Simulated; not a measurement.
# Eu2Be: one candidate of a structure search, part 2 of 2

Where does this trial cell of Eu2Be go when cell and atoms are let free?

DFT PBE, scalar-relativistic, plane waves, PAW.

## 4. Final relaxation

The end of the coarse run is made exact in the group found at a tolerance of 0.06 Å and reduced to its primitive cell.

The input, input.yaml:

```yaml
crystal:
  lattice:
    - [3.5632946119, 0.0, 0.0]
    - [0.0, 3.5632946119, 0.0]
    - [0.0, 0.0, 7.2378206268]
  atoms:
    - { symbol: Eu, position: [0.5, 0.5, 0.7645621349], spin: 7.46 }
    - { symbol: Eu, position: [0.5, 0.5, 0.2354378651], spin: 7.46 }
    - { symbol: Be, position: [0.0, 0.0, 0.0] }
basis:
  ecutwfc: 420
kpoints:
  mp_grid: { grid: [14, 14, 6] }
hamiltonian:
  xc: pbe
scf:
  occupations: { method: gaussian, width: 0.1 }
output:
  forces: true
  stress: true
  eigenvalues: true
  populations: true
  write_density: true
  write_potential: true
  elf: true
  volumetric_format: npy
magnetization:
  spin_polarized: true
relax:
  adjacent_minimum: "off"
  f_tol: 0.01
  max_steps: 80
  cell: { stress_tol: 0.05 }
```

Launch:

```console
> dft run input.yaml --threads 1 --pin off --max-ram 2048MiB --backend cpu --events-out ev --progress --plain --runs-dir out
```

What it wrote:

```text
Warning: where an SCF of this run starts from atoms to list the orders of its open shells, Eu (sites 0, 1, from 0) starts with 6.32 μB on its 4f shell and 0.68 μB on its 5d shell, in the place of the 7.46 μB that the deck gives it: its open shells can hold no more by Hund's first rule. To start from spheres of the given moment, type scf.initial_density.shell_occupations: []
Warning: RAYON_NUM_THREADS=1 ignored (pool sized by the plan → 1); use --threads N
Eu: projections on atomic orbitals take those of the free atom [Kr 4d10] 4f7 5s2 5p6 5d0 6s2, of charge +0.00 (hamiltonian.pseudopotentials.projection_atoms); the dataset's partial waves leave at most 1.0e-3 of an orbital's norm unspanned inside its sphere
Engine: dft, aarch64-unknown-linux-gnu
Pseudopotentials: kind: paw
Pseudopotential: Eu, paw, valence charge 17, recommended cutoff 420 eV (normal), Eu.paw
Pseudopotential: Be, paw, valence charge 2, recommended cutoff 420 eV (normal), Be.paw
Functional definition: PBE
  parameter kappa = 0.804
  parameter beta = 0.06672455060314922
  exchange = pbe_x(kappa = kappa, mu = beta*pi^2/3)
  correlation = pbe_c(beta = beta)
Crystal: 3 atoms, lattice volume = 91.899 Å³
Basis set: ecut = 420 eV, 1781 PW (Γ), exchange–correlation on 48×48×100 points (8 copies of the dense FFT grid, shifted against one another)
Bands: 31, of which v1, the nominal top of the filled ones, is band 18 counted from 1 (17 counted from 0)
Symmetry: 16 space group operations
Space group: P4/mmm (ITA 123), of the structure as read, at distance tolerance 4.5e-5 Å
Magnetic group: BNS 123.339 (UNI 999), of the structure as read, at distance tolerance 4.5e-5 Å
k-points: 144 of 1176
Non-local potential: Eu, projectors of the file, l = 0: 3, l = 1: 2, l = 2: 2, l = 3: 3
Non-local potential: Be, projectors of the file, l = 0: 2, l = 1: 2, l = 2: 1
PAW form: soft (Blöchl's): semilocal exchange-correlation on the pseudo side does not see the compensation charge
PAW one-centre angular grid: Eu, 590 points (default); XC on 64 Gauss nodes
PAW one-centre angular grid: Be, 110 points (default); XC on 64 Gauss nodes
Initial density: superposition of atomic densities (chi_scale 0.1, normalization cell)
Starting moments: Σ|m| = 14.92 μB on 2 of 3 sites
Initial wavefunctions: pseudopotential atomic-orbital guess
Functional: x = pbe(κ = 0.804, μ = 0.2195149727645171), c = pbe(β = 0.06672455060314922)
SCF iter   1: F=—  HF=-17624.328037 eV  |F-HF|=—  |Δ(HF+E_count)|=         —  Δρ=3.74e-2 (↑3.74e-2 ↓2.38e-2)  dr2=7.96e0  dr2_m=5.70e-1  M=13.729 μB ∫|m|=13.764 μB  β_m=0.30  ethr=3.10e-3  ⟨swp⟩=6.0  Hψ=38316  notcnv=0
Mixer restart at iter 1: flushing history
preconditioner: auto → Kerker (q_TF=auto, 2.334 Å⁻¹)  [metal: Δε(μ)=0.004 eV  Ē_g=11.196 eV  σ=0.100 eV  W_gap=0.02  n_scr=16 (ndim 8)  ℏωp=21.9 eV  f_vac=0.000  D(μ)=10.95/eV (n_scr^D=150)]
spin=Collinear: Kerker preconditioning applied to the charge; magnetization (m = ρ↑ − ρ↓) channel mixes plain (no charge-response kernel on spin).
SCF iter   2: F=—  HF=-17624.274054 eV  |F-HF|=—  |Δ(HF+E_count)|=   5.40e-2  Δρ=2.57e-2 (↑2.57e-2 ↓1.75e-2)  dr2=4.62e0  dr2_m=2.69e-1  M=13.819 μB ∫|m|=13.850 μB  β_m=0.60  ethr=3.10e-3  ⟨swp⟩=3.0  Hψ=17337  notcnv=0  defer=278
SCF iter   3: F=—  HF=-17624.464475 eV  |F-HF|=—  |Δ(HF+E_count)|=   1.90e-1  Δρ=1.59e-2 (↑1.59e-2 ↓3.08e-3)  dr2=3.25e-1  dr2_m=5.60e-2  M=14.126 μB ∫|m|=14.140 μB  β_m=0.58  ethr=3.10e-3  ⟨swp⟩=3.7  Hψ=19652  notcnv=0  defer=278
SCF iter   4: F=—  HF=-17624.682848 eV  |F-HF|=—  |Δ(HF+E_count)|=   2.18e-1  Δρ=5.46e-3 (↑5.46e-3 ↓2.61e-3)  dr2=6.65e-2  dr2_m=4.44e-3  M=14.171 μB ∫|m|=14.182 μB  β_m=0.79  ethr=9.03e-4  ⟨swp⟩=3.8  Hψ=21328  notcnv=0  defer=289
SCF iter   5: F=—  HF=-17624.771778 eV  |F-HF|=—  |Δ(HF+E_count)|=   8.89e-2  Δρ=3.98e-3 (↑3.98e-3 ↓9.92e-4)  dr2=2.80e-2  dr2_m=2.48e-3  M=14.224 μB ∫|m|=14.234 μB  β_m=0.89  ethr=1.85e-4  ⟨swp⟩=2.6  Hψ=18800  notcnv=0  defer=294
SCF iter   6: F=—  HF=-17624.784616 eV  |F-HF|=—  |Δ(HF+E_count)|=   1.28e-2  Δρ=1.06e-3 (↑1.06e-3 ↓4.22e-4)  dr2=1.15e-3  dr2_m=2.06e-4  M=14.247 μB ∫|m|=14.256 μB  β_m=0.95  ethr=7.77e-5  ⟨swp⟩=2.8  Hψ=20399  notcnv=0  defer=342
SCF iter   7: F=—  HF=-17624.785349 eV  |F-HF|=—  |Δ(HF+E_count)|=   7.33e-4  Δρ=1.78e-4 (↑1.45e-4 ↓1.78e-4)  dr2=2.44e-4  dr2_m=1.72e-6  M=14.242 μB ∫|m|=14.251 μB  β_m=0.97  ethr=3.18e-6  ⟨swp⟩=2.0  Hψ=16701  notcnv=0  defer=362
SCF iter   8: F=—  HF=-17624.785377 eV  |F-HF|=—  |Δ(HF+E_count)|=   2.79e-5  Δρ=9.23e-5 (↑9.23e-5 ↓6.36e-5)  dr2=5.31e-5  dr2_m=1.52e-6  M=14.242 μB ∫|m|=14.251 μB  β_m=0.99  ethr=6.79e-7  ⟨swp⟩=1.9  Hψ=9867  notcnv=0  defer=362
SCF iter   9: F=—  HF=-17624.799084 eV  |F-HF|=—  |Δ(HF+E_count)|=   1.37e-2  Δρ=8.74e-5 (↑8.74e-5 ↓3.58e-5)  dr2=2.24e-5  dr2_m=1.29e-6  M=14.242 μB ∫|m|=14.250 μB  β_m=0.99  ethr=1.48e-7  ⟨swp⟩=2.0  Hψ=14145  notcnv=0  defer=362
SCF iter  10: F=—  HF=-17624.799089 eV  |F-HF|=—  |Δ(HF+E_count)|=   4.98e-6  Δρ=1.87e-5 (↑1.87e-5 ↓1.40e-5)  dr2=2.43e-6  dr2_m=3.81e-8  M=14.241 μB ∫|m|=14.250 μB  β_m=1.00  ethr=6.23e-8  ⟨swp⟩=2.2  Hψ=13488  notcnv=0  defer=362
SCF iter  11: F=—  HF=-17624.799089 eV  |F-HF|=—  |Δ(HF+E_count)|=   3.47e-7  Δρ=1.10e-5 (↑1.10e-5 ↓5.44e-6)  dr2=3.49e-7  dr2_m=2.00e-8  M=14.241 μB ∫|m|=14.249 μB  β_m=0.99  ethr=6.75e-9  ⟨swp⟩=2.1  Hψ=12256  notcnv=0  defer=362
SCF iter  12: F=—  HF=-17624.799089 eV  |F-HF|=—  |Δ(HF+E_count)|=   7.06e-8  Δρ=2.65e-6 (↑2.65e-6 ↓1.94e-6)  dr2=3.00e-8  dr2_m=1.58e-9  M=14.241 μB ∫|m|=14.249 μB  β_m=1.00  ethr=9.69e-10  ⟨swp⟩=2.0  Hψ=13558  notcnv=0  defer=362
SCF iter  13: F=-17624.799089 eV  HF=-17624.799089 eV  |F-HF|=2.06e-9  |Δ(HF+E_count)|=   9.58e-9  Δρ=1.42e-6 (↑1.42e-6 ↓7.25e-7)  dr2=3.76e-9  dr2_m=4.83e-10  M=14.241 μB ∫|m|=14.249 μB  ethr=8.33e-11  ⟨swp⟩=12.6  Hψ=60233  notcnv=0
SCF 1 converged in 13 iterations: F = -17624.799089 eV  dr2 = 3.76e-9
relax step   1: F+E_penalty+E_count = -17624.79908933 eV  Δ(F+E_penalty+E_count) = +0.000e0 eV  max|allowed force component| = 1.842e-2 eV/Å  Δτ_max = 0.0000 Å  P = +0.014 GPa  Ω = 91.899 Å³  (13 SCF iters, dr2 threshold 1.00e-7 eV, accepted)
[... 17 lines left out ...]
relax step   2: F+E_penalty+E_count = -17624.80010374 eV  Δ(F+E_penalty+E_count) = -1.014e-3 eV  max|allowed force component| = 9.970e-3 eV/Å  Δτ_max = 0.0037 Å  P = -0.012 GPa  Ω = 91.924 Å³  energy of the carried Pulay correction = -9.727e-6 eV  (8 SCF iters, dr2 threshold 2.91e-7 eV, accepted)
[... 15 lines left out ...]
relax step   3: F+E_penalty+E_count = -17624.80009914 eV  Δ(F+E_penalty+E_count) = +4.601e-6 eV  max|allowed force component| = 1.258e-2 eV/Å  Δτ_max = 0.0072 Å  P = +0.017 GPa  Ω = 92.058 Å³  energy of the carried Pulay correction = -6.194e-5 eV  (9 SCF iters, dr2 threshold 9.09e-9 eV, accepted)
[... 14 lines left out ...]
relax step   4: F+E_penalty+E_count = -17624.80017275 eV  Δ(F+E_penalty+E_count) = -7.361e-5 eV  max|allowed force component| = 4.122e-5 eV/Å  Δτ_max = 0.0036 Å  P = +0.001 GPa  Ω = 92.001 Å³  energy of the carried Pulay correction = -3.977e-5 eV  (9 SCF iters, dr2 threshold 9.89e-9 eV, accepted)
[... 13 lines left out ...]
relax step   5: F+E_penalty+E_count = -17624.80021935 eV  Δ(F+E_penalty+E_count) = -4.660e-5 eV  max|allowed force component| = 5.561e-5 eV/Å  Δτ_max = 0.0000 Å  P = +0.000 GPa  Ω = 92.001 Å³  stress off target by 9.20e-4 GPa  SCF on the basis re-selected at this cell (its energy is not comparable with the rows above)  (7 SCF iters)
basis re-selected at this cell: Δ(F+E_penalty+E_count) = -4.660e-5 eV, ΔP = -0.000 GPa vs the last step (what re-selecting the basis moved, of the pressure what is left beyond the Pulay correction that the steps carried, after the strain that the cell walked since its last selection, with what the two solves' SCF thresholds leave and, on support functions, any second-order correction that the steps lacked; it is no measure of the basis error at this ecutwfc). This SCF's stress stands 9.20e-4 GPa from its target on what of the cell is left free (relax.cell.stress_tol is 5.00e-2 GPa) and its largest allowed force component is 5.56e-5 eV/Å (relax.f_tol is 1.00e-2 eV/Å): within both
SCF converged after 7 iterations
Magnetization: 14.2404 μB (25.1202 up, 10.8798 down)
Absolute magnetization: 14.2514 μB (∫|ρ↑−ρ↓|, with the PAW one-centre terms)
Spin contamination: 0.0372 ħ² per cell (⟨S²⟩ above its minimum at these occupations)
Per-site moments (μB) at R_I (Å): [(6.773143944435816, 1.2549743673464677), (6.773143944435818, 1.2549743673464675), (0.02123490278922074, 1.2549743673464675)]
Free energy (F): -17624.800219 eV
Harris-Foulkes:  -17624.800219 eV  (|F-HF|=2.91e-11)
Internal energy: -17624.784223 eV  (E = F + TS)
E sigma→0 (E₀):  -17624.792221 eV
Entropy (-TS):   -0.015997 eV (-5.332 meV/atom)
Fermi energy:    8.715587 eV
--- Per-component energies (eV) ---
  E_band       = -90.221256
  E_kinetic    = 723.368194
  E_local      = -4513.579236  (includes V_loc(G=0)·N_el)
  E_nonlocal   = 943.652624
  E_hartree    = 1810.870134
  E_xc         = -374.111460
  E_vxc        = -426.307497  (∫ρ·V_xc dr)
  E_paw        = -12830.747879  (= ΣΔE_a)
  E_vpaw       = -439.096054  (= ΣTr[D̂ρ^β])
  E_aug_tail   = -0.000001  (compensation charges beyond the density's cutoff)
  E_ewald      = -3384.236598
  E_smearing   = -0.015997  (= −TS)
  E_closure    = -0.000000  (closes the sum)
  Σ components = -17624.800219   (vs F -17624.800219, Δ=0.00e0)
--- Forces (eV/Å), atoms counted from 1 ---
  atom   1  Eu     0.00000000     0.00000000     0.00005561
  atom   2  Eu     0.00000000     0.00000000    -0.00005561
  atom   3  Be    -0.00000000    -0.00000000     0.00000000
  max |Σ_I F_I| component: 6.78e-21 eV/Å
--- Stress (GPa, compression-positive) ---
        0.000920       0.000000       0.000000
        0.000000       0.000920       0.000000
        0.000000       0.000000      -0.000813
  P = ⅓ Tr σ = 0.0003 GPa (0.003 kbar)
--- Band table (eV; the first three rows and the last of 288) ---
  k-point 0 ↑: bands = ["-32.7206", "-32.6876", "-11.7971", "-11.2791", "-11.2076", "-11.2076", "-11.1579", "-11.1579", "3.6004", "6.2709", "7.5781", "8.2009", "8.2952", "8.2964", "8.2964", "8.3021", "8.3142", "8.3161", "8.3161", "8.3325", "8.3325", "8.3582", "8.3882", "8.4380", "8.4380", "8.7319", "8.7666", "9.4484", "10.7146", "10.7146", "13.9744"]
[... 3 lines left out ...]
--- Relaxed structure (4 steps of the walk, 4 accepted, 1 SCFs on fresh bases) ---
  F+E_penalty+E_count = -17624.80021935 eV   max|allowed force component| = 5.561e-5 eV/Å   (the final SCF, on the basis selected at the relaxed cell)
  cell:  # Å, volume = 92.0012 Å³
    - [3.5505538935612404, -3.8018513544231553e-35, 0.0]
    - [-3.8018513544231553e-35, 3.5505538935612404, 0.0]
    - [0.0, 0.0, 7.297952597026045]
  atoms:
    - { symbol: Eu, position: [0.5, 0.5, 0.764542595942031] }
    - { symbol: Eu, position: [0.5, 0.5, 0.23545740405796894] }
    - { symbol: Be, position: [-3.378070988635398e-36, -5.630118314392332e-37, 0.0] }
--- Löwdin populations: 3 sites ---
  site symbol       q [e]    m [muB]
     0     Eu     17.4024     7.1176
     1     Eu     17.4024     7.1176
     2     Be      0.8116    -0.0088
  spilling = 0.010656 (of n_electrons = 36.000000)
```

It took 4.9 min on 1 thread of Arm Neoverse V1, shared host; peak memory 0.8 GiB.

Relaxation path:

```
step  energy from step 1 (eV/cell)  largest force component (eV/Å)  pressure (GPa)  volume (Å³)
   1                        0.0000                          0.0184            0.01        91.90
   2                       -0.0010                          0.0100           -0.01        91.92
   3                       -0.0010                          0.0126            0.02        92.06
   4                       -0.0011                          0.0000            0.00        92.00
   5                       -0.0011                          0.0001            0.00        92.00
```

Step 1 is the start. Step 5 repeats the geometry before it on a plane-wave basis chosen anew for that cell, so its energy need not be comparable with the rows above.

|  | before | after | change |
| --- | --- | --- | --- |
| a (Å) | 3.563 | 3.551 | -0.4 % |
| b (Å) | 3.563 | 3.551 | -0.4 % |
| c (Å) | 7.238 | 7.298 | +0.8 % |
| volume (Å³/atom) | 30.63 | 30.67 | +0.1 % |
| shortest distance (Å) | 3.042 | 3.042 | 0.0 % |
| space group (0.01 Å) | P4/mmm | P4/mmm | same |

Forces and stress were held to the start's 16 operations: a distortion of lower symmetry was not tested.

By site:

| atom | moment in the atom's sphere (μB) | Löwdin electrons |
| --- | --- | --- |
| Eu1 | 6.77 | 17.40 |
| Eu2 | 6.77 | 17.40 |
| Be3 | 0.02 | 0.81 |

The Löwdin counts miss 0.38 of the 36 electrons, which the atomic orbitals do not span, so they are no charges.

Density in a lattice plane of the grid's cell (edges 3.55 and 7.30 Å, at 0.500 of the third edge), which holds Eu.

Values in e/Å³, 12 rows by 6 columns:
```
 0.11  0.12  0.24  0.45  0.24  0.12
 0.09  0.21  2.09  6.10  2.09  0.21
 0.07  0.30  4.15 14.25  4.15  0.30
 0.05  0.13  1.13  2.86  1.13  0.13
 0.04  0.05  0.11  0.18  0.11  0.05
 0.04  0.04  0.05  0.05  0.05  0.04
 0.04  0.05  0.11  0.18  0.11  0.05
 0.05  0.13  1.13  2.86  1.13  0.13
 0.07  0.30  4.15 14.25  4.15  0.30
 0.09  0.21  2.09  6.10  2.09  0.21
 0.11  0.12  0.24  0.45  0.24  0.12
 0.12  0.11  0.09  0.08  0.09  0.11
```
Columns run along the first of these edges and rows up along the second, over one cell in 6 and 12 even steps from the bottom left corner. Atoms in the plane (fractional): Eu at (0.50, 0.76), Eu at (0.50, 0.24).

ELF in the same plane.

Ten even steps from ' ' (0.03) to '@' (0.79):
```
##**--..          ..--**
++--....--**##**--....--
::....==%%@@@@@@%%==....
    ::##@@**::**@@##::  
    --%%@@==  ==@@%%--  
    ::##@@@@%%@@@@##::  
      --##%%@@%%##--    
::..    ..::--::..    ..
==--::..          ..::--
++==--::..      ..::--==
==--::..          ..::--
::..    ..::--::..    ..
      --##%%@@%%##--    
    ::##@@@@%%@@@@##::  
    --%%@@==  ==@@%%--  
    ::##@@**::**@@##::  
::....==%%@@@@@@%%==....
++--....--**##**--....--
##**--..          ..--**
%%##++--          --++##
```
Columns run along the first of these edges and rows up along the second, over one cell in 12 and 20 even steps from the bottom left corner. Atoms in the plane (fractional): Eu at (0.50, 0.76), Eu at (0.50, 0.24).

Both are smooth fields of the valence electrons: close to the nuclei they are not physical.

Spin density (up less down) in a lattice plane of the grid's cell (edges 3.55 and 7.30 Å, at 0.500 of the third edge), which holds Eu.

Ten even steps from ' ' (0.00 e/Å³) to '@' (15.77 e/Å³):
```
                        
                        
            ..          
          ==##==        
        ..++@@++..      
          ..::..        
                        
                        
                        
                        
                        
                        
                        
          ..::..        
        ..++@@++..      
          ==##==        
            ..          
                        
                        
                        
```
Columns run along the first of these edges and rows up along the second, over one cell in 12 and 20 even steps from the bottom left corner. Atoms in the plane (fractional): Eu at (0.50, 0.76), Eu at (0.50, 0.24).

Outside the cores ELF peaks at 0.79 beside Be, off the lines to its neighbours, 1.2 Å from Be; 0.51 between the atoms, 3.1 Å from Eu.

## 5. Changed: xc_grid 4

The input, input.yaml:

```yaml
crystal:
  lattice:
    - [3.5505538936, 0.0, 0.0]
    - [0.0, 3.5505538936, 0.0]
    - [0.0, 0.0, 7.297952597]
  atoms:
    - { symbol: Eu, position: [0.5, 0.5, 0.7645425959], spin: 7.46 }
    - { symbol: Eu, position: [0.5, 0.5, 0.2354574041], spin: 7.46 }
    - { symbol: Be, position: [0.0, 0.0, 0.0] }
basis:
  ecutwfc: 420
  xc_grid: 4
kpoints:
  mp_grid: { grid: [14, 14, 6] }
hamiltonian:
  xc: pbe
scf:
  occupations: { method: gaussian, width: 0.1 }
output:
  forces: true
  eigenvalues: true
  stress: true
magnetization:
  spin_polarized: true
```

Launch:

```console
> dft run input.yaml --threads 1 --pin off --max-ram 2048MiB --backend cpu --events-out ev --progress --plain --runs-dir out
```

What it wrote, cut to the lines that bear on the results:

```text
Warning: where an SCF of this run starts from atoms to list the orders of its open shells, Eu (sites 0, 1, from 0) starts with 6.32 μB on its 4f shell and 0.68 μB on its 5d shell, in the place of the 7.46 μB that the deck gives it: its open shells can hold no more by Hund's first rule. To [...]
Warning: RAYON_NUM_THREADS=1 ignored (pool sized by the plan → 1); use --threads N
[...]
[... 4 set-up lines as earlier in the session ...]
[...]
Crystal: 3 atoms, lattice volume = 92.001 Å³
Basis set: ecut = 420 eV, 1813 PW (Γ), exchange–correlation on 96×96×200 points (64 copies of the dense FFT grid, shifted against one another)
Bands: 31, of which v1, the nominal top of the filled ones, is band 18 counted from 1 (17 counted from 0)
[... 2 set-up lines as earlier in the session ...]
[...]
SCF converged after 13 iterations
Magnetization: 14.2404 μB (25.1202 up, 10.8798 down)
Absolute magnetization: 14.2514 μB (∫|ρ↑−ρ↓|, with the PAW one-centre terms)
Spin contamination: 0.0373 ħ² per cell (⟨S²⟩ above its minimum at these occupations)
Per-site moments (μB) at R_I (Å): [(6.773141104850041, 1.2549743674258342), (6.773141104850043, 1.2549743674258342), (0.021239275808281985, 1.2549743674258342)]
Free energy (F): -17624.800221 eV
[...]
E sigma→0 (E₀):  -17624.792222 eV
Entropy (-TS):   -0.015997 eV (-5.332 meV/atom)
Fermi energy:    8.715582 eV
[...]
--- Forces (eV/Å), atoms counted from 1 ---
  atom   1  Eu     0.00000000     0.00000000     0.00006474
  atom   2  Eu     0.00000000     0.00000000    -0.00006474
  atom   3  Be     0.00000000     0.00000000     0.00000000
[...]
--- Stress (GPa, compression-positive) ---
        0.000887       0.000000       0.000000
        0.000000       0.000887       0.000000
        0.000000       0.000000      -0.000931
  P = ⅓ Tr σ = 0.0003 GPa (0.003 kbar)
--- Band table (eV; the first three rows and the last of 288) ---
[...]
```

It took 75 s on 1 thread of Arm Neoverse V1, shared host; peak memory 0.85 GiB.

| run | ending | energy change | pressure (GPa) | gap (eV) | abs. moment (μB) | force (eV/Å) | cycles | time |
| --- | --- | --- | --- | --- | --- | --- | --- | --- |
| step 4 | converged | 0 | 0.0 | 0.00 | 14.25 | 0.00 | - | 4.9 min |
| variant | converged | 0.0 meV/atom | 0.0 | 0.00 | 14.25 | 0.00 | 13 | 75 s |

Changing the numerical grids leaves the energy as it was (0.0 meV/atom).

## 6. What came out

What follows sums up all 2 parts. Changes of volume or cell count from the first structure of part 1.

| quantity | value |
| --- | --- |
| symmetry at the end (tolerance 0.05 Å) | space group P4/mmm (No. 123) |
| conventional cell | a = 3.551 Å, b = 3.551 Å, c = 7.298 Å, α = 90.00°, β = 90.00°, γ = 90.00° |
| volume | 30.67 Å³/atom |
| energy over the elements | +0.30 eV/atom |
| gap on the mesh | none (metal) |
| total moment | 14.24 μB/cell |

The space group P4/mmm (No. 123) is kept, and the volume per atom grows by 53.3 % from the first guess. The formation energy is positive, so the separate elements lie lower. No finished test with a distortion of lower symmetry is shown, so the end may be a saddle point. The runs treat Eu without spin-orbit coupling. The open f shell has no Hubbard U here, which places its levels poorly. Other magnetic orders were not searched.
